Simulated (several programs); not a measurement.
Many methods on one cell: CsLiMoO₄ (F-43m)

A 7-atom cell of CsLiMoO₄ (F-43m) from a materials database, relaxed with r2SCAN in the unnamed code, was computed with several methods. Space group F-43m (No. 216), cubic; conventional cell a = 8.414 Å, 21.28 Å³ an atom. Around Cs lie 12 O at 3.50 Å and 4 Li at 3.64 Å; around Li lie 4 O at 1.88 Å and 4 Cs at 3.64 Å; around Mo lie 4 O at 1.76 Å; around O lie 1 Mo at 1.76 Å and 1 Li at 1.88 Å and 3 Cs at 3.50 Å. Calculated for a static, non-magnetic cell.

```
Cs Li Mo O
1.0
     0.00000    4.20709    4.20709
     4.20709    0.00000    4.20709
     4.20709    4.20709    0.00000
Cs Li Mo O
1 1 1 4
Direct
  0.75000 0.75000 0.75000
  0.50000 0.50000 0.50000
  0.25000 0.25000 0.25000
  0.88701 0.37100 0.37100
  0.37100 0.37100 0.88701
  0.37100 0.88701 0.37100
  0.37100 0.37100 0.37100
```

Gaps and times are for a single point on this cell; volume and bulk modulus come from each method's own relaxation or energy curve at fixed shape, which is too stiff where a cell has free coordinates or axes. Times are rough, from shared hosts (Arm Neoverse V1; Arm Neoverse V2). A double dagger marks a value from a curve with shape and coordinates held. A star marks a curve whose lowest point is an end point. PM6 (MOPAC), PM7 (MOPAC), GFN1-xTB (tblite), GFN2-xTB (tblite) treat a cluster of cells at its zone centre, which samples few k points: where these miss a band edge, the gap comes out too large for that reason alone. Gaps from k meshes are read at a limited set of points (mesh, symmetry points, PBE's band edges), so each method's own least gap may be somewhat smaller. xTB and the PM methods were fitted mostly to molecules, and can miss a solid's gap by electronvolts. Minimal bases can be far off for gaps. Times of the plane-wave rungs are withheld (a dash), since they come from other jobs, hosts and meshes; the meshes of hybrids and Hartree-Fock don't converge their gaps to the digits shown. GLLB-SC's gap includes the derivative discontinuity. d marks a direct gap, i an indirect one (no mark: not told apart), a dash a value that wasn't computed or didn't pass its checks.

```csv
method,kind,gap (eV),own volume (Å³/atom),bulk modulus (GPa),atoms computed,processor time
GFN1-xTB (tblite),tight binding,5.87,–,–,cluster,–
PM6 (MOPAC),semi-empirical,10.96,–,–,cluster,–
PM7 (MOPAC),semi-empirical,8.45,–,–,cluster,–
"light PBE (260 eV, its own mesh)",light plane-wave,4.49 i,–,–,7,1.7 s
GFN2-xTB (tblite),tight binding,2.44,20.96‡,44‡,cluster,–
PBE,semilocal,4.50 i,22.07,78‡,7,–
r2SCAN,semilocal,4.91 i,21.28,86‡,7,–
PBE/SZV (CP2K),small basis,2.94 d,23.57*‡,–,7,–
GLLB-SC (GPAW),model potential,6.98,–,–,7,–
PBE/DZVP (CP2K),small basis,4.45 i,21.93‡,81‡,7,–
PBE+SOC,semilocal,4.50 i,–,–,7,–
PBE0,hybrid,6.76 i,–,–,7,–
HSE06,hybrid,5.98 i,–,–,7,–
```

Against HSE06 (5.98 eV) the nearest gap at the points sampled is that of GFN1-xTB (tblite) (-0.11 eV) and the farthest that of PM6 (MOPAC) (+4.98 eV). HSE06 is only a yardstick of convenience: for gaps this wide it usually falls short of measured ones, so a larger value can be the better one.

Volumes against r2SCAN's: PBE +3.8 %.

Only the rows marked +SOC include spin-orbit coupling.
